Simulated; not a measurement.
# ZnO: stress in a strained cell, part 2 of 2

ZnO is deformed so: equal xx and yy strain of -1 %. What stress and forces result, by LAPW, PAW and all-electron datasets made for the crystal?

DFT LDA; a database cell (COD). «Crystal datasets» are all-electron PAW datasets made for this crystal. Earlier steps stand in the parts before.

## Step 5: All-electron PAW on datasets made for the crystal

The input, input.yaml:

```yaml
crystal:
  lattice:
    - [3.2169047367, 0.0, 0.0]
    - [-1.6084523683, 2.7859212235, 0.0]
    - [0.0, 0.0, 5.2038]
  atoms:
    - { symbol: Zn, position: [0.3333333333, 0.6666666667, 0.0] }
    - { symbol: Zn, position: [0.6666666667, 0.3333333333, 0.5] }
    - { symbol: O, position: [0.3333333333, 0.6666666667, 0.3821] }
    - { symbol: O, position: [0.6666666667, 0.3333333333, 0.8821] }
kpoints:
  mp_grid: { grid: [8, 8, 5] }
scf:
  occupations: { method: fermi_dirac, width: 0.01 }
hamiltonian:
  xc: lda
  pseudopotentials: { kind: all_electron, datasets: crystal }
output:
  forces: true
  stress: true
  eigenvalues: true
  efg: { contact_densities: true }
```

On the command line:

```bash
$ dft run input.yaml --threads 1 --pin off --max-ram 4096MiB --backend cpu --events-out ev --progress --plain --runs-dir out
```

The log of the run:

```text
hamiltonian.pseudopotentials.datasets: crystal makes datasets for this crystal and solves the spheres of its atoms anew in each pass: cutoff 480.0 eV, the density's 1920.0 eV; for an error of 0.50 meV an atom under PBE, 2.0 meV for the cell; an energy difference from a run of another recipe may be off by several times the error for the cell, under r2SCAN by more, where some 0.1 meV an atom stays at smaller errors; O in spheres of 0.894 Å, 6 of its electrons in bands; Zn in spheres of 1.053 Å, 12 of its electrons in bands, 8 on its site; only band paths and densities of states list, in semicore columns, the levels of the semicore shells that are solved separately: 3s of Zn, 3p of Zn
Engine: dft
Pseudopotentials: kind: all_electron
Pseudopotential: Zn, paw, valence charge 20, recommended cutoff 480 eV (normal), Koelling and Harmon's equation, gaussian nucleus
Pseudopotential: O, paw, valence charge 6, recommended cutoff 480 eV (normal), Koelling and Harmon's equation, gaussian nucleus
Functional definition: SPW92
  exchange = slater_x
  correlation = pw_c
Crystal: 4 atoms, lattice volume = 46.637 Å³
Basis set: ecut = 480 eV, 1099 PW (Γ)
Bands: 22, of which v1, the nominal top of the filled ones, is band 18 counted from 1 (17 counted from 0)
Symmetry: 12 space group operations
Space group: P63mc (ITA 186), of the structure as read, at distance tolerance 3.6e-5 Å
k-points: 30 of 320 (time reversal used)
Non-local potential: Zn, projectors of the file, l = 0: 1, l = 1: 1, l = 2: 2
Non-local potential: O, projectors of the file, l = 0: 1, l = 1: 2
PAW form: soft (Blöchl's): semilocal exchange-correlation on the pseudo side does not see the compensation charge
PAW one-centre angular grid: Zn, 590 points (default); XC on its mesh's 1835 points in the sphere
PAW one-centre angular grid: O, 110 points (default); XC on its mesh's 1907 points in the sphere
Initial density: superposition of atomic densities (neutral atoms: chi_scale 0, normalization atom)
Initial wavefunctions: pseudopotential atomic-orbital guess
Functional: x = slater, c = lda
iter 1 solved again at ethr=2.72e-2 eV; its pass at ethr=1.00e-1 eV (dr2=9.80e0 eV) is discarded
SCF iter   1: F=—  HF=-101676.911594 eV  |F-HF|=—  |Δ(HF+E_count)|=         —  Δρ=1.41e-1  dr2=9.92e0  ethr=2.72e-2  ⟨swp⟩=2.0  Hψ=3389  notcnv=0
preconditioner: auto → Resta (q_TF=auto, 2.613 Å⁻¹)  ε∞=7.7  [insulator: Δε(μ)=1.501 eV  Ē_g=12.585 eV  σ=0.010 eV  W_gap=1.00  n_scr=22 (ndim 8)  ℏωp=32.6 eV  f_vac=0.000  D(μ)=0.00/eV (n_scr^D=0)  ε∞_Penn≈7.7]
iter 2 solved again at ethr=1.33e-3 eV; its pass at ethr=2.72e-2 eV (dr2=4.78e-1 eV) is discarded
SCF iter   2: F=—  HF=-101674.334448 eV  |F-HF|=—  |Δ(HF+E_count)|=    2.58e0  Δρ=4.42e-2  dr2=4.74e-1  ethr=1.33e-3  ⟨swp⟩=2.4  Hψ=2900  notcnv=0  defer=3
SCF iter   3: F=—  HF=-101674.183330 eV  |F-HF|=—  |Δ(HF+E_count)|=   1.51e-1  Δρ=2.43e-2  dr2=1.97e-1  ethr=1.32e-3  ⟨swp⟩=2.1  Hψ=1322  notcnv=0  defer=1
SCF iter   4: F=—  HF=-101674.151493 eV  |F-HF|=—  |Δ(HF+E_count)|=   3.18e-2  Δρ=1.27e-2  dr2=4.14e-2  ethr=5.48e-4  ⟨swp⟩=3.2  Hψ=2082  notcnv=0  defer=1
SCF iter   5: F=—  HF=-101674.122606 eV  |F-HF|=—  |Δ(HF+E_count)|=   2.89e-2  Δρ=3.08e-3  dr2=3.29e-3  ethr=1.15e-4  ⟨swp⟩=3.0  Hψ=1872  notcnv=0  defer=1
SCF iter   6: F=—  HF=-101674.124402 eV  |F-HF|=—  |Δ(HF+E_count)|=   1.80e-3  Δρ=6.16e-4  dr2=2.00e-4  ethr=9.14e-6  ⟨swp⟩=2.2  Hψ=1626  notcnv=0  defer=2
SCF iter   7: F=—  HF=-101674.124423 eV  |F-HF|=—  |Δ(HF+E_count)|=   2.16e-5  Δρ=2.92e-4  dr2=3.57e-5  ethr=5.56e-7  ⟨swp⟩=2.0  Hψ=1207  notcnv=0  defer=1
SCF iter   8: F=—  HF=-101674.124435 eV  |F-HF|=—  |Δ(HF+E_count)|=   1.20e-5  Δρ=7.19e-5  dr2=1.78e-6  ethr=9.92e-8  ⟨swp⟩=3.0  Hψ=1336  notcnv=0  defer=1
SCF iter   9: F=-101674.124435 eV  HF=-101674.124435 eV  |F-HF|=7.48e-8  |Δ(HF+E_count)|=   1.77e-7  Δρ=1.58e-5  dr2=9.47e-8  ethr=4.95e-9  ⟨swp⟩=3.0  Hψ=1662  notcnv=0  defer=1
SCF 1 converged in 9 iterations: F = -101674.124435 eV  dr2 = 9.47e-8
  Residual-converged pass: ⟨swp⟩=3.1  Hψ=1412  notcnv=0  max |occ|·‖R‖ = 6.7e-6 eV (tolerance 6.7e-6 eV)  dr2=9.53e-8  dr2_onsite=8.26e-8  max |Δocc| = 1.1e-21
SCF converged after 9 iterations
Free energy (F): -101674.124435 eV
Harris-Foulkes:  -101674.124435 eV  (|F-HF|=7.48e-8)
Internal energy: -101674.124435 eV  (E = F + TS)
E sigma→0 (E₀):  -101674.124435 eV
Past the cutoff: the bands carry plane waves up to 1.75 times it, of which those up to 1.5 times it add -0.000123 eV an atom, each by itself; the spheres take 0.000247 eV an atom off the energy for waves past 1.75 times it
By the cutoff:   a pressure is off by up to 0.008 GPa (1.2 times the spheres' own share and the shells' term, over an atom's volume, and 0.004 GPa: a bound that held against runs at twice the plane waves)
Past the cutoffs: a stress includes 0.0021 GPa for waves and charges beyond them, in addition to the slope of what the spheres take
In the spheres:  the bands' charges fall short by 6.8e-7 e at most (sound up to 1e-3), those of shells solved beside the bands by 7.3e-8 e (sound up to 5e-4)
Fermi energy:    9.368866 eV
--- Per-component energies (eV) ---
  The terms above E_closure are by the made datasets' own strengths, without shells solved beside the bands.
--- Forces (eV/Å), atoms counted from 1 ---
  atom   1  Zn     0.00000000    -0.00000000     0.11839631
  atom   2  Zn    -0.00000000     0.00000000     0.11839631
  atom   3  O     -0.00000000     0.00000000    -0.11839339
  atom   4  O      0.00000000    -0.00000000    -0.11839339
  max |Σ_I F_I| component: 5.83e-6 eV/Å
--- Stress (GPa, compression-positive) ---
       -3.690404      -0.000000       0.000000
        0.000000      -3.690404       0.000000
        0.000000       0.000000      -5.372758
  P = ⅓ Tr σ = -4.2512 GPa (-42.512 kbar)
  It holds what live shells' own plane waves past their cutoff add
--- PAW observables at the nuclei: V_zz in 10²¹ V/m², potentials from the cell's mean, atoms counted from 1 ---
  atom   1  Zn V_zz =    +1.179450   η = 0.0000   by run symmetry: allowed
            electrostatic potential = -3941.449101 V   contact ρ = 165797.612148 e/Å³
  atom   2  Zn V_zz =    +1.179450   η = 0.0000   by run symmetry: allowed
            electrostatic potential = -3941.449101 V   contact ρ = 165797.612148 e/Å³
  atom   3  O  V_zz =    -0.216518   η = 0.0000   by run symmetry: allowed
            electrostatic potential = -621.530531 V   contact ρ = 2124.982251 e/Å³
  atom   4  O  V_zz =    -0.216518   η = 0.0000   by run symmetry: allowed
            electrostatic potential = -621.530531 V   contact ρ = 2124.982251 e/Å³
--- Band table (eV; the first three rows and the last of 30) ---
  k-point 0: bands = ["-8.9919", "-8.2019", "3.0741", "3.0741", "3.1347", "3.1696", "3.2570", "3.2570", "4.3141", "4.3141", "4.5325", "4.5325", "4.8506", "8.1924", "8.1924", "8.8571", "8.9826", "8.9826", "9.7482", "14.1519"]
  k-point 1: bands = ["-8.9207", "-8.2818", "2.9982", "3.0834", "3.0834", "3.0944", "3.2305", "3.2305", "4.3423", "4.3423", "4.5199", "4.5199", "5.2764", "8.1382", "8.2689", "8.2689", "8.9086", "8.9086", "10.5855", "13.8225"]
  k-point 2: bands = ["-8.7303", "-8.4864", "2.8807", "2.9451", "3.1155", "3.1155", "3.1712", "3.1712", "4.4092", "4.4092", "4.4775", "4.4775", "6.1716", "7.1636", "8.4686", "8.4686", "8.7131", "8.7131", "11.8074", "12.9633"]
  k-point 29: bands = ["-8.0628", "-8.0308", "2.9827", "3.0334", "3.2974", "3.4499", "3.8238", "3.8243", "4.3511", "4.3784", "4.7808", "4.8349", "5.1070", "5.2141", "6.0399", "6.5980", "7.5087", "7.7092", "15.9700", "16.3112"]
```

Run time: 20 s. Hardware: 1 thread of Intel Xeon Platinum 8259CL at 2.50GHz (Skylake/Cascade Lake), shared host; peak memory 0.73 GiB.

Read from it: pressure -4.25 GPa; gap on the k mesh 0.77 eV; largest force 0.118 eV/Å; Vzz Zn1 1.18 (η = 0.00), O3 -0.22 (η = 0.00) (10²¹ V/m²).

## Step 6: Stress and forces compared

Stress (GPa, compression positive):

| method | xx | yy | zz | yz | xz | xy |
| --- | --- | --- | --- | --- | --- | --- |
| LAPW | -3.69 | -3.69 | -5.37 | 0.00 | 0.00 | 0.00 |
| PAW | -3.74 | -3.74 | -5.38 | 0.00 | 0.00 | 0.00 |
| crystal datasets | -3.69 | -3.69 | -5.37 | 0.00 | 0.00 | 0.00 |

Forces (eV/Å):

```csv
atom,LAPW x,LAPW y,LAPW z,PAW x,PAW y,PAW z,crystal datasets x,crystal datasets y,crystal datasets z
Zn1,0.000,0.000,0.118,0.000,0.000,0.116,0.000,0.000,0.118
Zn2,0.000,0.000,0.118,0.000,0.000,0.116,0.000,0.000,0.118
O3,0.000,0.000,-0.118,0.000,0.000,-0.116,0.000,0.000,-0.118
O4,0.000,0.000,-0.118,0.000,0.000,-0.116,0.000,0.000,-0.118
```

```
          method  pressure (GPa)  gap on the k mesh (eV)  largest force (eV/Å)  Vzz Zn1 (10²¹ V/m²)  Vzz O3 (10²¹ V/m²)  SCF cycles, by the record's count
            LAPW           -4.25                    0.77                 0.118                    –                   –                                  9
             PAW           -4.28                    0.75                 0.116                 1.20               -0.22                                  7
crystal datasets           -4.25                    0.77                 0.118                 1.18               -0.22                                  9
```

## Step 7: What came out

This closing draws on all 2 parts.

| quantity | value |
| --- | --- |
| pressure | LAPW -4.25, PAW -4.28, crystal datasets -4.25 GPa |
| largest shear or deviatoric stress (LAPW) | 1.12 GPa |

In words: The largest part of the stress beyond the pressure is 1.12 GPa in size, in the zz component; the atoms are carried along and not relaxed. No run of the undeformed cell stands beside it, so pressure and stress hold what the given cell had before the change, as far as its symmetry allows. PAW: stress within 0.05 GPa of LAPW, forces within 3 meV/Å. Crystal datasets: stress within 0.01 GPa of LAPW, forces within 1 meV/Å.
